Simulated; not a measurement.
# ZnO: symmetry broken, then relaxed

Aim: for ZnO, break the symmetry and see whether a relaxation comes back.

Program: an electronic-structure code. Level of theory: DFT PBE, scalar-relativistic, plane waves, PAW. These are calculated values, not measurements.

1 further run of the same task is left out (set aside as unsound or not needed).

### Step 1. The starting structure

It takes space group P6_3mc (No. 186, hexagonal). The conventional cell has a = 3.279 Å, b = 3.279 Å, c = 5.293 Å, α = 90.00°, β = 90.00°, γ = 120.00°. Zn (site symmetry 3m) has 4 O at 2.00 to 2.01 Å as nearest neighbours. O (site symmetry 3m) has 4 Zn at 2.00 to 2.01 Å as nearest neighbours.

As a file:

```
CELL_PARAMETERS angstrom
3.27948 0.00000 0.00000
-1.63974 2.84011 0.00000
0.00000 0.00000 5.29313
ATOMIC_POSITIONS crystal
Zn 0.33333 0.66667 0.00150
Zn 0.66667 0.33333 0.50150
O 0.33333 0.66667 0.38060
O 0.66667 0.33333 0.88060
```

This cell was relaxed beforehand with the same method: volume 12.33 Å³/atom, gap on the mesh 0.74 eV.

### Step 2. Zero of energy

The reference gives a free energy of -7773.6931 eV, pressure 0.02 GPa, largest force 0.000 eV/Å and gap on the mesh 0.74 eV. It was computed beforehand with the settings of the runs below.

### Step 3. The disturbance

Atom 2 moved 0.45 Å. Displacements in the unstrained cell, with the mean shift removed:

```tsv
atom	ux (Å)	uy (Å)	uz (Å)
Zn1	-0.070	-0.069	-0.055
Zn2	0.210	0.207	0.165
O3	-0.070	-0.069	-0.055
O4	-0.070	-0.069	-0.055
```

### Step 4. Single point of the disturbed structure

File input.yaml:

```yaml
crystal:
  lattice:
    - [3.2794753228, 0.0, 0.0]
    - [-1.6397376614, 2.8401089406, 0.0]
    - [0.0, 0.0, 5.293130462]
  atoms:
    - { symbol: Zn, position: [0.2998979433, 0.6424132044, -0.0088934092] }
    - { symbol: Zn, position: [0.7669728367, 0.4060937202, 0.5326909792] }
    - { symbol: O, position: [0.2998979433, 0.6424132044, 0.370201215] }
    - { symbol: O, position: [0.6332312767, 0.309079871, 0.870201215] }
basis:
  ecutwfc: 420
kpoints:
  mp_grid: { grid: [12, 12, 6] }
hamiltonian:
  xc: pbe
scf:
  occupations: { method: gaussian, width: 0.05 }
output:
  forces: true
  stress: true
  eigenvalues: true
```

Run with:

```
dft run input.yaml --threads 1 --pin off --max-ram 2560MiB --backend cpu --events-out ev --progress --plain --runs-dir out
```

The program printed:

```text
Warning: RAYON_NUM_THREADS=1 ignored (pool sized by the plan → 1); use --threads N
Engine: dft, aarch64-unknown-linux-gnu
Pseudopotentials: kind: paw
Pseudopotential: Zn, paw, valence charge 12, recommended cutoff 420 eV (normal), Zn.paw
Pseudopotential: O, paw, valence charge 6, recommended cutoff 420 eV (normal), O.paw
Functional definition: PBE
  parameter kappa = 0.804
  parameter beta = 0.06672455060314922
  exchange = pbe_x(kappa = kappa, mu = beta*pi^2/3)
  correlation = pbe_c(beta = beta)
Crystal: 4 atoms, lattice volume = 49.301 Å³
Basis set: ecut = 420 eV, 989 PW (Γ), exchange–correlation on 48×48×72 points (8 copies of the dense FFT grid, shifted against one another)
Bands: 22, of which v1, the nominal top of the filled ones, is band 18 counted from 1 (17 counted from 0)
Symmetry: 1 space group operations
Space group: P1 (ITA 1), of the structure as read, at distance tolerance 3.7e-5 Å
k-points: 436 of 864 (time reversal used)
Non-local potential: Zn, projectors of the file, l = 0: 2, l = 1: 2, l = 2: 3, l = 3: 1
Non-local potential: O, projectors of the file, l = 0: 2, l = 1: 2, l = 2: 1
PAW form: soft (Blöchl's): semilocal exchange-correlation on the pseudo side does not see the compensation charge
PAW one-centre angular grid: Zn, 590 points (default); XC on 64 Gauss nodes
PAW one-centre angular grid: O, 110 points (default); XC on 64 Gauss nodes
Initial density: superposition of atomic densities (neutral atoms: chi_scale 0, normalization atom), corrected by the library's trained network
Initial wavefunctions: pseudopotential atomic-orbital guess
Functional: x = pbe(κ = 0.804, μ = 0.2195149727645171), c = pbe(β = 0.06672455060314922)
SCF iter   1: F=—  HF=-7773.009709 eV  |F-HF|=—  |Δ(HF+E_count)|=         —  Δρ=1.76e-3  dr2=6.51e-4  ethr=1.77e-3  ⟨swp⟩=6.0  Hψ=42119  notcnv=0
preconditioner: auto → Resta (q_TF=auto, 2.589 Å⁻¹)  ε∞=7.5  [insulator: Δε(μ)=0.763 eV  Ē_g=12.465 eV  σ=0.050 eV  W_gap=1.00  n_scr=22 (ndim 8)  ℏωp=31.7 eV  f_vac=0.036  D(μ)=0.00/eV (n_scr^D=0)  ε∞_Penn≈7.5]
SCF iter   2: F=—  HF=-7773.011405 eV  |F-HF|=—  |Δ(HF+E_count)|=   1.70e-3  Δρ=8.82e-4  dr2=1.47e-4  ethr=1.81e-6  ⟨swp⟩=2.4  Hψ=21326  notcnv=0
SCF iter   3: F=—  HF=-7773.011533 eV  |F-HF|=—  |Δ(HF+E_count)|=   1.28e-4  Δρ=3.81e-4  dr2=3.92e-5  ethr=4.07e-7  ⟨swp⟩=2.0  Hψ=17079  notcnv=0
SCF iter   4: F=—  HF=-7773.011448 eV  |F-HF|=—  |Δ(HF+E_count)|=   8.47e-5  Δρ=9.60e-5  dr2=4.53e-6  ethr=1.09e-7  ⟨swp⟩=2.0  Hψ=16305  notcnv=0
SCF iter   5: F=—  HF=-7773.011450 eV  |F-HF|=—  |Δ(HF+E_count)|=   2.10e-6  Δρ=6.29e-5  dr2=1.73e-6  ethr=1.26e-8  ⟨swp⟩=2.0  Hψ=16948  notcnv=0
SCF iter   6: F=—  HF=-7773.011450 eV  |F-HF|=—  |Δ(HF+E_count)|=   2.22e-7  Δρ=2.35e-5  dr2=2.60e-7  ethr=4.79e-9  ⟨swp⟩=2.0  Hψ=16513  notcnv=0
SCF iter   7: F=-7773.011450 eV  HF=-7773.011450 eV  |F-HF|=5.46e-10  |Δ(HF+E_count)|=   1.16e-7  Δρ=7.60e-6  dr2=2.86e-8  ethr=2.78e-10  ⟨swp⟩=5.2  Hψ=42221  notcnv=0
SCF 1 converged in 7 iterations: F = -7773.011450 eV  dr2 = 2.86e-8
SCF converged after 7 iterations
Free energy (F): -7773.011450 eV
Harris-Foulkes:  -7773.011450 eV  (|F-HF|=5.46e-10)
Internal energy: -7773.011450 eV  (E = F + TS)
E sigma→0 (E₀):  -7773.011450 eV
Fermi energy:    7.268022 eV
--- Per-component energies (eV) ---
  E_band       = 45.283726
  E_kinetic    = 611.474935
  E_local      = -4106.806428  (includes V_loc(G=0)·N_el)
  E_nonlocal   = 1333.615710
  E_hartree    = 1686.352402
  E_xc         = -420.095541
  E_vxc        = -289.960220  (∫ρ·V_xc dr)
  E_paw        = -3978.411607  (= ΣΔE_a)
  E_vpaw       = -875.752306  (= ΣTr[D̂ρ^β])
  E_aug_tail   = 0.004187  (compensation charges beyond the density's cutoff)
  E_ewald      = -2899.145108
  E_smearing   = -0.000000  (= −TS)
  E_closure    = -0.000000  (closes the sum)
  Σ components = -7773.011450   (vs F -7773.011450, Δ=0.00e0)
--- Forces (eV/Å), atoms counted from 1 ---
  atom   1  Zn     0.12592280     0.06874179     1.09113771
  atom   2  Zn    -2.36726275    -1.18265379    -1.19583186
  atom   3  O      2.59532710     1.31999652    -1.17122672
  atom   4  O     -0.35399007    -0.20608238     1.27592110
  max |Σ_I F_I| component: 2.92e-6 eV/Å
--- Stress (GPa, compression-positive) ---
        8.353858       5.474011      -8.498787
        5.474010       1.064214      -4.460986
       -8.498789      -4.460987      10.284447
  P = ⅓ Tr σ = 6.5675 GPa (65.675 kbar)
--- Band table (eV; the first three rows and the last of 436) ---
  k-point 0: bands = ["-11.5875", "-10.2261", "0.5216", "0.6263", "0.8499", "1.1171", "1.4756", "1.6099", "1.9460", "2.0465", "2.1451", "2.2037", "2.5714", "5.4741", "5.8556", "6.5230", "6.7120", "6.8357", "7.6482", "11.9603", "14.7572", "18.8948"]
  k-point 1: bands = ["-11.5667", "-10.2527", "0.4916", "0.6314", "0.8406", "1.0568", "1.4158", "1.5915", "1.9521", "2.0659", "2.1536", "2.2060", "2.8444", "5.4813", "5.8430", "6.1313", "6.6801", "6.7695", "8.2124", "11.7323", "14.9713", "18.8930"]
  k-point 2: bands = ["-11.5224", "-10.3086", "0.4395", "0.6276", "0.8235", "0.9751", "1.3295", "1.5652", "1.9764", "2.1028", "2.1647", "2.1726", "3.4722", "5.1195", "5.8129", "5.8853", "6.5740", "6.7626", "9.1168", "11.1441", "15.5694", "18.3033"]
  k-point 435: bands = ["-11.0871", "-9.9492", "0.3619", "0.6459", "0.9679", "1.3259", "1.4660", "1.7716", "2.1348", "2.2080", "2.2849", "2.3132", "2.7039", "3.5651", "4.7815", "4.8556", "5.6122", "6.2420", "11.9932", "12.3299", "14.4667", "15.1291"]
```

It took 40 s on 1 thread of Arm Neoverse V2, shared host; peak memory 0.68 GiB.

(Part 1 of 2 ends here.)
